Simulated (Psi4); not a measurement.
# CH6Ge (methyl germane): HF/3-21G

What is the vertical singlet–triplet gap of CH6Ge (methyl germane) at HF/3-21G? 

The results are computed with Psi4 1.11.

4 further runs of the same task are left out: 4 that didn't finish.

**What was measured.**

NIST CCCBDB quotes, for the gas: dipole moment 0.64 D.

How close the calculation comes is told below.

### 1 The molecule

CH6Ge: 8 atoms, total charge 0, spin state singlet. As SMILES, `[CH3][GeH3]`. Geometry: relaxed at PBE0-D4/def2-TZVP.

Bond lengths: C1–Ge2 1.953 Å, C1–H3 1.090 Å, C1–H4 1.090 Å, C1–H5 1.091 Å, Ge2–H6 1.539 Å, Ge2–H7 1.539 Å, Ge2–H8 1.539 Å. Some angles: C1–Ge2–H6 110.4°, C1–Ge2–H7 110.4°, C1–Ge2–H8 110.4°, Ge2–C1–H3 110.3°, Ge2–C1–H4 110.3°, Ge2–C1–H5 110.3°, H6–Ge2–H7 108.5°, H6–Ge2–H8 108.5°, H7–Ge2–H8 108.5°, H3–C1–H4 108.6°.

### 2 Energy and gradient at HF/3-21G

The input, calc.py:

```python
import psi4

psi4.set_memory(1600000000)
psi4.set_num_threads(1)
psi4.set_output_file('psi4.out', False)

m = psi4.geometry("""
0 1
C     -0.58751585     0.35961488    -1.83567996
Ge     0.56105969    -0.34374118     1.60003111
H     -2.60801102     0.76382730    -1.84531756
H      0.41347208     1.98836983    -2.60479849
H     -0.23545988    -1.26498267    -3.05379742
H      0.05801459     1.94301640     3.32610695
H      3.41492408    -0.90631265     1.62081810
H     -0.84225093    -2.64788425     2.68737952
units bohr
symmetry c1
no_reorient
no_com
""")

psi4.set_options({
    'basis': '3-21G',
    'reference': 'rhf',
    'puream': True,
    'e_convergence': 1e-09,
    'd_convergence': 1e-08,
    'scf_type': 'pk',
})

e = psi4.gradient('hf', molecule=m)
print('gradient / Eh bohr^-1')
print(e.np.round(6))
```

Started as:

```
$ python calc.py
```

psi4.out:

```text
[...]
  Running in c1 symmetry.
[...]
  Nuclear repulsion =  119.994906979970438
[...]
  Multiplicity = 1
[...]
  Nalpha       = 22
  Nbeta        = 22
[...]
    Number of basis functions: 43
[...]
   @RHF iter   1: -2105.98524349942682   -3.95751e+00   1.91311e-02 DIIS/ADIIS
[...]
   @RHF iter  10: -2106.46251460968415   -2.27374e-12   2.24838e-09 DIIS
[...]
    Orbital Energies [Eh]
    ---------------------
    Doubly Occupied:
       1A   -402.687617     2A    -51.914597     3A    -45.926113
       4A    -45.926113     5A    -45.926026     6A    -11.157777
       7A     -7.137599     8A     -5.091538     9A     -5.091537
      10A     -5.090847    11A     -1.539883    12A     -1.539882
      13A     -1.539347    14A     -1.537819    15A     -1.537818
      16A     -0.946610    17A     -0.705066    18A     -0.563338
      19A     -0.563302    20A     -0.453421    21A     -0.453407
      22A     -0.436316
[...]
  @RHF Final Energy: -2106.46251460968415
   => Energetics <=
    Nuclear Repulsion Energy =            119.9949069799704375
    One-Electron Energy =               -3177.3828950803040243
    Two-Electron Energy =                 950.9254734906495514
    Total Energy =                      -2106.4625146096841490
[...]
 Multipole Moments:
 ------------------------------------------------------------------------------------
     Multipole            Electronic (a.u.)      Nuclear  (a.u.)        Total (a.u.)
 ------------------------------------------------------------------------------------
 L = 1.  Multiply by 2.5417464519 to convert [e a0] to [Debye]
 Dipole X            :        -14.7075805           14.6295039           -0.0780766
 Dipole Y            :          9.0136749           -8.9659945            0.0476803
 Dipole Z            :        -40.5507354           40.3173069           -0.2334286
 Magnitude           :                                                    0.2507155
[...]
  -Total Gradient:
     Atom            X                  Y                   Z
    ------   -----------------  -----------------  -----------------
       1        0.001266191926    -0.000736591266     0.003959966039
       2       -0.001090051056     0.000636108502    -0.003230751829
       3       -0.004680913021     0.000695514846     0.001704560606
       4        0.003209612527     0.003918268671    -0.000286461347
       5        0.001501564028    -0.004667589691    -0.001494436454
       6        0.000211203701    -0.000824398590    -0.000489257311
       7       -0.000963967316     0.000176563881     0.000111259361
       8        0.000546359211     0.000802123624    -0.000274878973
[...]
```

Standard output:

```text
gradient / Eh bohr^-1
[[ 0.001266 -0.000737  0.00396 ]
 [-0.00109   0.000636 -0.003231]
 [-0.004681  0.000696  0.001705]
 [ 0.00321   0.003918 -0.000286]
 [ 0.001502 -0.004668 -0.001494]
 [ 0.000211 -0.000824 -0.000489]
 [-0.000964  0.000177  0.000111]
 [ 0.000546  0.000802 -0.000275]]
```

It took 1.1 s on 1 thread of AMD EPYC 9R45 (Zen 5), shared host; peak memory 0.2 GiB.

### 3 The triplet: a single-point energy at UHF/3-21G

The input, ch6ge.inp:

```
memory 1.6 GB

molecule geom {
  0 3
  C     -0.310900     0.190300    -0.971400
  Ge     0.296900    -0.181900     0.846700
  H     -1.380100     0.404200    -0.976500
  H      0.218800     1.052200    -1.378400
  H     -0.124600    -0.669400    -1.616000
  H      0.030700     1.028200     1.760100
  H      1.807100    -0.479600     0.857700
  H     -0.445700    -1.401200     1.422100
  symmetry c1
}

set globals {
  basis         3-21G
  reference     uhf
  puream        true
  e_convergence 1e-09
  d_convergence 1e-08
  scf_type      pk
  maxiter       200
}

result, w = energy('scf', return_wfn=True)
oeprop(w, 'QUADRUPOLE', 'DIPOLE', 'MAYER_INDICES')
```

Started as:

```
$ psi4 -n 1 ch6ge.inp ch6ge.out
```

ch6ge.out:

```text
[...]
  Running in c1 symmetry.
[...]
  Nuclear repulsion =  119.994906959666309
[...]
  Multiplicity = 3
[...]
  Nalpha       = 23
  Nbeta        = 21
[...]
    Number of basis functions: 43
[...]
   @UHF iter   1: -2105.51015683115065   -3.48242e+00   1.97096e-02 ADIIS/DIIS
[...]
   @UHF iter  32: -2106.12595587949954   -1.36424e-12   8.03588e-09 DIIS
[...]
   @S^2 Observed:                2.048203735E+00
[...]
    Orbital Energies [Eh]
    ---------------------
    Alpha Occupied:
       1A   -402.704797     2A    -51.932218     3A    -45.946046
       4A    -45.943027     5A    -45.942670     6A    -11.199060
       7A     -7.158671     8A     -5.119417     9A     -5.109411
      10A     -5.109034    11A     -1.568978    12A     -1.562222
      13A     -1.560951    14A     -1.554813    15A     -1.554538
      16A     -0.997008    17A     -0.787922    18A     -0.612276
      19A     -0.595449    20A     -0.575296    21A     -0.482879
      22A     -0.447089    23A     -0.085740
    Alpha Virtual:
      24A      0.156307    25A      0.197437    26A      0.246932
[...]
  @UHF Final Energy: -2106.12595587949954
   => Energetics <=
    Nuclear Repulsion Energy =            119.9949069596663094
    One-Electron Energy =               -3176.1361031434589677
    Two-Electron Energy =                 950.0152403042930018
    Total Energy =                      -2106.1259558794995428
  UHF NO Occupations:
  HONO-2 :   21  A 1.9796555
  HONO-1 :   22  A 1.0000000
[...]
 Multipole Moments:
 ------------------------------------------------------------------------------------
     Multipole            Electronic (a.u.)      Nuclear  (a.u.)        Total (a.u.)
 ------------------------------------------------------------------------------------
 L = 1.  Multiply by 2.5417464519 to convert [e a0] to [Debye]
 Dipole X            :          1.3371588           -1.9366215           -0.5994627
 Dipole Y            :         -0.0916165            1.1858883            1.0942718
 Dipole Z            :          5.1878444           -5.7931803           -0.6053359
 Magnitude           :                                                    1.3868013
 L = 2.  Multiply by 1.3450342976 to convert [e a0^2] to [Debye ang]
 Quadrupole XX       :        -49.1672361           26.7679389          -22.3992973
 Quadrupole XY       :          6.0933431           -6.1344432           -0.0411001
[...]
```

Wall time 1.1 s (1 thread of AMD EPYC 9R45 (Zen 5), shared host); peak memory 0.2 GiB.

### 4 Summary of results

Level: HF/3-21G.

| quantity | value |
| --- | --- |
| singlet: total energy | -2106.46251 Eh |
| singlet: dipole moment | 0.64 D |
| singlet: HOMO energy | -11.87 eV |
| singlet: LUMO energy | 4.69 eV |
| singlet: HOMO–LUMO gap | 16.56 eV |
| singlet: largest force on an atom | 0.264 eV/Å |
| triplet: total energy | -2106.12596 Eh |
| triplet: dipole moment | 3.52 D |
| triplet: HOMO energy (highest over α and β) | -2.33 eV |
| triplet: ⟨S²⟩ | 2.048 |
| vertical energy of the triplet above the singlet | 9.158 eV |

**Reading.** At this shape the triplet lies 9.16 eV (211 kcal/mol) above the singlet. The largest force (singlet) is 0.26 eV/Å: the shape isn't a stationary point for this species at this level. At HF/3-21G: Experiment gives 0.64 D for the dipole moment (NIST CCCBDB), so the computed value is within 0.01 D.
